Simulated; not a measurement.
# C₄H₁₀Si: a spread of methods and bases

Aim: run C₄H₁₀Si under a spread of inputs, and see what each costs and gives.

Program: an electronic-structure code, Gaussian basis. Level of theory: the settings change from run to run. These are calculated values, not measurements.

### 1 The relaxed structure

An earlier PBE0-D4 in a triple-zeta def2 set relaxation fixed the geometry.

SMILES `C/C=C/[SiH2]C`, 15 atoms, charge 0, spin multiplicity 1.

Atoms are counted from 1 here; the program's logs count them from 0.

Bond lengths: C1–C2 1.490 Å, C1–H6 1.095 Å, C1–H7 1.091 Å, C1–H8 1.095 Å, C2–C3 1.333 Å, C2–H9 1.091 Å, C3–Si4 1.856 Å, C3–H10 1.091 Å, Si4–C5 1.873 Å, Si4–H11 1.492 Å, Si4–H12 1.491 Å, C5–H13 1.093 Å, C5–H14 1.093 Å, C5–H15 1.092 Å. Angles: C2–C1–H6 110.8°, C2–C1–H7 111.6°, C2–C1–H8 110.8°, H6–C1–H7 108.5°, H6–C1–H8 106.4°, H7–C1–H8 108.5°, C1–C2–C3 125.8°, C1–C2–H9 115.5°, C3–C2–H9 118.8°, C2–C3–Si4 123.4°, C2–C3–H10 117.5°, Si4–C3–H10 119.1°, C3–Si4–C5 111.9°, C3–Si4–H11 110.0°, C3–Si4–H12 107.8°, C5–Si4–H11 108.5°, C5–Si4–H12 110.3°, H11–Si4–H12 108.2° and more.

### 2 PBEsol/def2-TZVP

This run has atoms shaken by 0.08 Å, density fitting with def2-universal-jkfit, the search for lower states set to full.

The input, in.yaml:

```yaml
crystal:
  periodic: [false, false, false]
  atoms:
    - {symbol: C, position_ang: [-1.996176, 1.237847, 1.708420]}
    - {symbol: C, position_ang: [-1.262785, 0.436756, 0.573752]}
    - {symbol: C, position_ang: [-0.127508, -0.315676, 0.605259]}
    - {symbol: Si, position_ang: [0.754626, -1.105650, -0.977678]}
    - {symbol: C, position_ang: [2.162664, -0.340099, -1.459478]}
    - {symbol: H, position_ang: [-2.121006, 2.367697, 1.224278]}
    - {symbol: H, position_ang: [-1.271890, 1.113178, 2.453608]}
    - {symbol: H, position_ang: [-2.892419, 0.951838, 1.991324]}
    - {symbol: H, position_ang: [-1.882211, 0.477704, -0.431370]}
    - {symbol: H, position_ang: [0.442859, -0.126201, 1.534624]}
    - {symbol: H, position_ang: [0.866740, -2.544839, -0.506382]}
    - {symbol: H, position_ang: [-0.318121, -1.071645, -2.067932]}
    - {symbol: H, position_ang: [2.853475, -0.406351, -0.620039]}
    - {symbol: H, position_ang: [2.706976, -0.844193, -2.273572]}
    - {symbol: H, position_ang: [2.186799, 0.601964, -1.725071]}
basis:
  gaussian: {orbitals: def2-TZVP, fitting: {mean_field: def2-universal-jkfit}}
hamiltonian: {xc: {name: PBEsol}}
scf: {lower_state_search: full}
output: {forces: true}
```

Launch:

```
$ dft run in.yaml --threads 4 --pin off --events-out ev --progress --plain --max-ram 10444MiB
```

Output, cut to the lines that bear on the results:

```text
Functional definition: PBEsol
  name "PBEsol"
  cite "Perdew et al., Phys. Rev. Lett. 100, 136406 (2008) doi:10.1103/PhysRevLett.100.136406"
  cite "Perdew, Burke & Ernzerhof, Phys. Rev. Lett. 77, 3865 (1996) doi:10.1103/PhysRevLett.77.3865"
  parent pbesol
[...]
608 factors; integrals over basis functions are off by at most 6.3e-1 eV
[...]
mean field -12144.06906105 eV, -446.2863064478 hartree, gradient 2.0e-5 eV, S^2 0.000000; 0 other end points of the search recorded, 0 dependent functions left out
[...]
reference -12144.06911157 eV, -446.2863083044 hartree; 24, 24 occupied and 197, 197 virtual orbitals, 608 factors
Total energy: -12144.06911157 eV, -446.2863083044 hartree
Atom 0 at    -1.996176     1.237847     1.708420 Å, force     5.253440     2.955127    -5.321553 eV/Å
Atom 1 at    -1.262785     0.436756     0.573752 Å, force    -2.314425    -0.361820    -1.736558 eV/Å
Atom 2 at    -0.127508    -0.315676     0.605259 Å, force    -0.015969     1.589675    -0.715811 eV/Å
Atom 3 at     0.754626    -1.105650    -0.977678 Å, force    -6.295252    -1.952017     2.527122 eV/Å
Atom 4 at     2.162664    -0.340099    -1.459478 Å, force     4.805087    -2.901038    -0.099349 eV/Å
Atom 5 at    -2.121006     2.367697     1.224278 Å, force     0.503370    -2.375270     1.569473 eV/Å
Atom 6 at    -1.271890     1.113178     2.453608 Å, force     0.987747     0.728823     2.092707 eV/Å
Atom 7 at    -2.892419     0.951838     1.991324 Å, force    -4.758386    -1.926372     1.190067 eV/Å
Atom 8 at    -1.882211     0.477704    -0.431370 Å, force     1.109228    -0.258378     1.495403 eV/Å
Atom 9 at     0.442859    -0.126201     1.534624 Å, force     0.142882    -0.624600     0.079756 eV/Å
Atom 10 at     0.866740    -2.544839    -0.506382 Å, force     0.399286     0.182662    -0.366926 eV/Å
Atom 11 at    -0.318121    -1.071645    -2.067932 Å, force     0.257701    -0.057689     0.266633 eV/Å
Atom 12 at     2.853475    -0.406351    -0.620039 Å, force     0.513130    -0.024919     0.475455 eV/Å
Atom 13 at     2.706976    -0.844193    -2.273572 Å, force    -0.116340    -0.357421    -0.090239 eV/Å
Atom 14 at     2.186799     0.601964    -1.725071 Å, force    -0.471497     5.383236    -1.366181 eV/Å
Dipole moment:     0.254776     0.223027    -0.033506 e Å
```

It took 2.3 s on 4 threads of Intel Xeon Platinum 8375C at 2.90GHz, shared host.

Largest force 8.041 eV/Å, dipole 1.63 D.

### 3 wB97/cc-pVTZ-DK

This run has finite nuclei, the search for lower states set to light.

The input, in.yaml:

```yaml
crystal:
  periodic: [false, false, false]
  atoms:
    - {symbol: C, position_ang: [-1.955080, 1.174274, 1.592369]}
    - {symbol: C, position_ang: [-1.306008, 0.413431, 0.488306]}
    - {symbol: C, position_ang: [-0.122377, -0.196612, 0.553147]}
    - {symbol: Si, position_ang: [0.630033, -1.121415, -0.869134]}
    - {symbol: C, position_ang: [2.263742, -0.376461, -1.400864]}
    - {symbol: H, position_ang: [-2.141151, 2.211046, 1.293487]}
    - {symbol: H, position_ang: [-1.339390, 1.178687, 2.493480]}
    - {symbol: H, position_ang: [-2.930624, 0.743672, 1.840651]}
    - {symbol: H, position_ang: [-1.870689, 0.365101, -0.443373]}
    - {symbol: H, position_ang: [0.423890, -0.136737, 1.496164]}
    - {symbol: H, position_ang: [0.859363, -2.545799, -0.488632]}
    - {symbol: H, position_ang: [-0.343238, -1.093204, -1.998140]}
    - {symbol: H, position_ang: [2.979793, -0.383596, -0.575212]}
    - {symbol: H, position_ang: [2.699320, -0.941513, -2.228448]}
    - {symbol: H, position_ang: [2.130617, 0.658323, -1.724500]}
basis:
  gaussian: {orbitals: cc-pVTZ-DK, nuclear_model: gaussian}
hamiltonian: {xc: {name: wB97}}
scf: {lower_state_search: light}
output: {forces: true}
```

Same command.

Output, cut to the lines that bear on the results:

```text
Functional definition: wB97
  name "wB97"
  cite "Chai & Head-Gordon, J. Chem. Phys. 128, 084106 (2008) doi:10.1063/1.2834918"
  cite "Becke, J. Chem. Phys. 107, 8554 (1997) doi:10.1063/1.475007"
[...]
  # The coefficients of nought are those of the uniform gas.
[...]
      + integral(e_c_pw_opposite_spin*poly(b97_u_opposite, 1, cos1, cos2, cos3, cos4))
1529 factors; their error is unknown
536 factors; integrals over basis functions are off by at most 2.7e-5 eV
[...]
mean field -12207.56422702 eV, -448.6197107586 hartree, gradient 5.0e-5 eV, S^2 0.000000; 0 other end points of the search recorded, 0 dependent functions left out
[...]
reference -12207.56421404 eV, -448.6197102818 hartree; 24, 24 occupied and 270, 270 virtual orbitals, 1529 factors
Total energy: -12207.56421404 eV, -448.6197102818 hartree
Relativity: scalar
[...]
Atom 5 at    -2.141151     2.211046     1.293487 Å, force     0.022564    -0.040524     0.010442 eV/Å
Atom 6 at    -1.339390     1.178687     2.493480 Å, force    -0.000066    -0.001715    -0.009221 eV/Å
Atom 7 at    -2.930624     0.743672     1.840651 Å, force     0.047257     0.002529    -0.007901 eV/Å
Atom 8 at    -1.870689     0.365101    -0.443373 Å, force    -0.002734    -0.001388    -0.007829 eV/Å
Atom 9 at     0.423890    -0.136737     1.496164 Å, force    -0.024476     0.014433     0.003755 eV/Å
Atom 10 at     0.859363    -2.545799    -0.488632 Å, force    -0.008405     0.015306    -0.006206 eV/Å
Atom 11 at    -0.343238    -1.093204    -1.998140 Å, force     0.001159     0.001566     0.006130 eV/Å
Atom 12 at     2.979793    -0.383596    -0.575212 Å, force    -0.011661     0.004786    -0.025376 eV/Å
Atom 13 at     2.699320    -0.941513    -2.228448 Å, force    -0.003736     0.025218     0.023484 eV/Å
Atom 14 at     2.130617     0.658323    -1.724500 Å, force     0.014399    -0.021358     0.005269 eV/Å
Dipole moment:    -0.031767     0.198130     0.103878 e Å
```

Run time: 12 s. Hardware: 4 threads of Intel Xeon Platinum 8375C at 2.90GHz, shared host.

Largest force 0.332 eV/Å, dipole 1.09 D.

### 4 CCSD(T)/6-31G

Set apart from the defaults: coordinates scaled by 1.05.

The input, in.yaml:

```yaml
crystal:
  periodic: [false, false, false]
  atoms:
    - {symbol: C, position_ang: [-2.052834, 1.232988, 1.671987]}
    - {symbol: C, position_ang: [-1.371308, 0.434103, 0.512721]}
    - {symbol: C, position_ang: [-0.128496, -0.206442, 0.580804]}
    - {symbol: Si, position_ang: [0.661534, -1.177486, -0.912590]}
    - {symbol: C, position_ang: [2.376929, -0.395284, -1.470907]}
    - {symbol: H, position_ang: [-2.248209, 2.321598, 1.358161]}
    - {symbol: H, position_ang: [-1.406360, 1.237622, 2.618154]}
    - {symbol: H, position_ang: [-3.077155, 0.780855, 1.932684]}
    - {symbol: H, position_ang: [-1.964224, 0.383357, -0.465542]}
    - {symbol: H, position_ang: [0.445084, -0.143574, 1.570972]}
    - {symbol: H, position_ang: [0.902331, -2.673089, -0.513064]}
    - {symbol: H, position_ang: [-0.360400, -1.147864, -2.098047]}
    - {symbol: H, position_ang: [3.128783, -0.402776, -0.603972]}
    - {symbol: H, position_ang: [2.834286, -0.988589, -2.339871]}
    - {symbol: H, position_ang: [2.237148, 0.691239, -1.810725]}
basis:
  gaussian: {orbitals: 6-31G}
hamiltonian: {xc: {name: HF}}
correlation: {method: ccsd_t}
```

Same command.

Output, cut to the lines that bear on the results:

```text
Functional definition: HF
  name "HF"
  cite "Fock, Z. Phys. 61, 126 (1930) doi:10.1007/BF01340294"
  parent pbe
[...]
968 factors; integrals over basis functions are off by at most 2.2e-4 eV
[...]
mean field -12137.99000237 eV, -446.0629051619 hartree, gradient 2.7e-6 eV, S^2 0.000000; 1 other end points of the search recorded, 0 dependent functions left out; unrestricted orbitals would lower it
9 core orbitals not correlated: weight in the atoms' cores, before any rotation towards them, 1.000 or more for the frozen orbitals, at most 0.000 for the correlated occupied ones
reference -12137.99000237 eV, -446.0629051619 hartree; 15, 15 occupied and 45, 45 virtual orbitals, 968 factors
second order -11.78423168 eV of doubles, -0.00000000 eV of singles
cycle   1  -12.82932164 eV  change    -1.0e0 eV  update   1.0e-1
[...]
cycle   9  -13.57908876 eV  change    1.9e-5 eV  update   1.2e-5
perturbative correction -0.38395960 eV, -0.0141102549 hartree
Total energy: -12151.95305073 eV, -446.5760377246 hartree
```

It took 2.3 s on 4 threads of Intel Xeon Platinum 8375C at 2.90GHz, shared host.

T1 0.010.

### 5 SPW92/def2-SVP

Options: relativity set to none, high accuracy.

The input, in.yaml:

```yaml
crystal:
  periodic: [false, false, false]
  atoms:
    - {symbol: C, position_ang: [-1.955080, 1.174274, 1.592369]}
    - {symbol: C, position_ang: [-1.306008, 0.413431, 0.488306]}
    - {symbol: C, position_ang: [-0.122377, -0.196612, 0.553147]}
    - {symbol: Si, position_ang: [0.630033, -1.121415, -0.869134]}
    - {symbol: C, position_ang: [2.263742, -0.376461, -1.400864]}
    - {symbol: H, position_ang: [-2.141151, 2.211046, 1.293487]}
    - {symbol: H, position_ang: [-1.339390, 1.178687, 2.493480]}
    - {symbol: H, position_ang: [-2.930624, 0.743672, 1.840651]}
    - {symbol: H, position_ang: [-1.870689, 0.365101, -0.443373]}
    - {symbol: H, position_ang: [0.423890, -0.136737, 1.496164]}
    - {symbol: H, position_ang: [0.859363, -2.545799, -0.488632]}
    - {symbol: H, position_ang: [-0.343238, -1.093204, -1.998140]}
    - {symbol: H, position_ang: [2.979793, -0.383596, -0.575212]}
    - {symbol: H, position_ang: [2.699320, -0.941513, -2.228448]}
    - {symbol: H, position_ang: [2.130617, 0.658323, -1.724500]}
basis:
  gaussian: {orbitals: def2-SVP}
hamiltonian: {xc: {name: SPW92}, pseudopotentials: {relativity: none}}
accuracy: high
output: {forces: true}
```

Launched as before.

Output, cut to the lines that bear on the results:

```text
Functional definition: SPW92
  name "SPW92"
  cite "Dirac, Proc. Camb. Phil. Soc. 26, 376 (1930) doi:10.1017/S0305004100016108"
  cite "Slater, Phys. Rev. 81, 385 (1951) doi:10.1103/PhysRev.81.385"
  cite "Perdew & Wang, Phys. Rev. B 45, 13244 (1992) doi:10.1103/PhysRevB.45.13244"
[...]
3036 factors; integrals over basis functions are off by at most 1.0e-8 eV
[...]
mean field -12109.78003929 eV, -445.0262081403 hartree, gradient 4.3e-8 eV, S^2 0.000000; 0 other end points of the search recorded, 0 dependent functions left out
[...]
reference -12109.78004343 eV, -445.0262082922 hartree; 24, 24 occupied and 100, 100 virtual orbitals, 3036 factors
Total energy: -12109.78004343 eV, -445.0262082922 hartree
Atom 0 at    -1.955080     1.174274     1.592369 Å, force     0.386458    -0.435504    -0.620580 eV/Å
[...]
Atom 5 at    -2.141151     2.211046     1.293487 Å, force    -0.131968     0.573468    -0.152941 eV/Å
Atom 6 at    -1.339390     1.178687     2.493480 Å, force     0.359010     0.005132     0.529403 eV/Å
Atom 7 at    -2.930624     0.743672     1.840651 Å, force    -0.552751    -0.212789     0.138238 eV/Å
Atom 8 at    -1.870689     0.365101    -0.443373 Å, force    -0.355429    -0.039629    -0.614318 eV/Å
Atom 9 at     0.423890    -0.136737     1.496164 Å, force     0.340303     0.031702     0.575941 eV/Å
Atom 10 at     0.859363    -2.545799    -0.488632 Å, force     0.055878    -0.331477     0.080748 eV/Å
Atom 11 at    -0.343238    -1.093204    -1.998140 Å, force    -0.239361     0.014209    -0.252440 eV/Å
Atom 12 at     2.979793    -0.383596    -0.575212 Å, force     0.381603    -0.012847     0.462163 eV/Å
Atom 13 at     2.699320    -0.941513    -2.228448 Å, force     0.228008    -0.322346    -0.454694 eV/Å
Atom 14 at     2.130617     0.658323    -1.724500 Å, force    -0.093311     0.571676    -0.172911 eV/Å
Dipole moment:    -0.024240     0.209653     0.102476 e Å
```

Run time: 6 s. Hardware: 4 threads of Intel Xeon Platinum 8375C at 2.90GHz, shared host.

Largest force 0.867 eV/Å, dipole 1.13 D.

(Continued in part 2 of 2.)
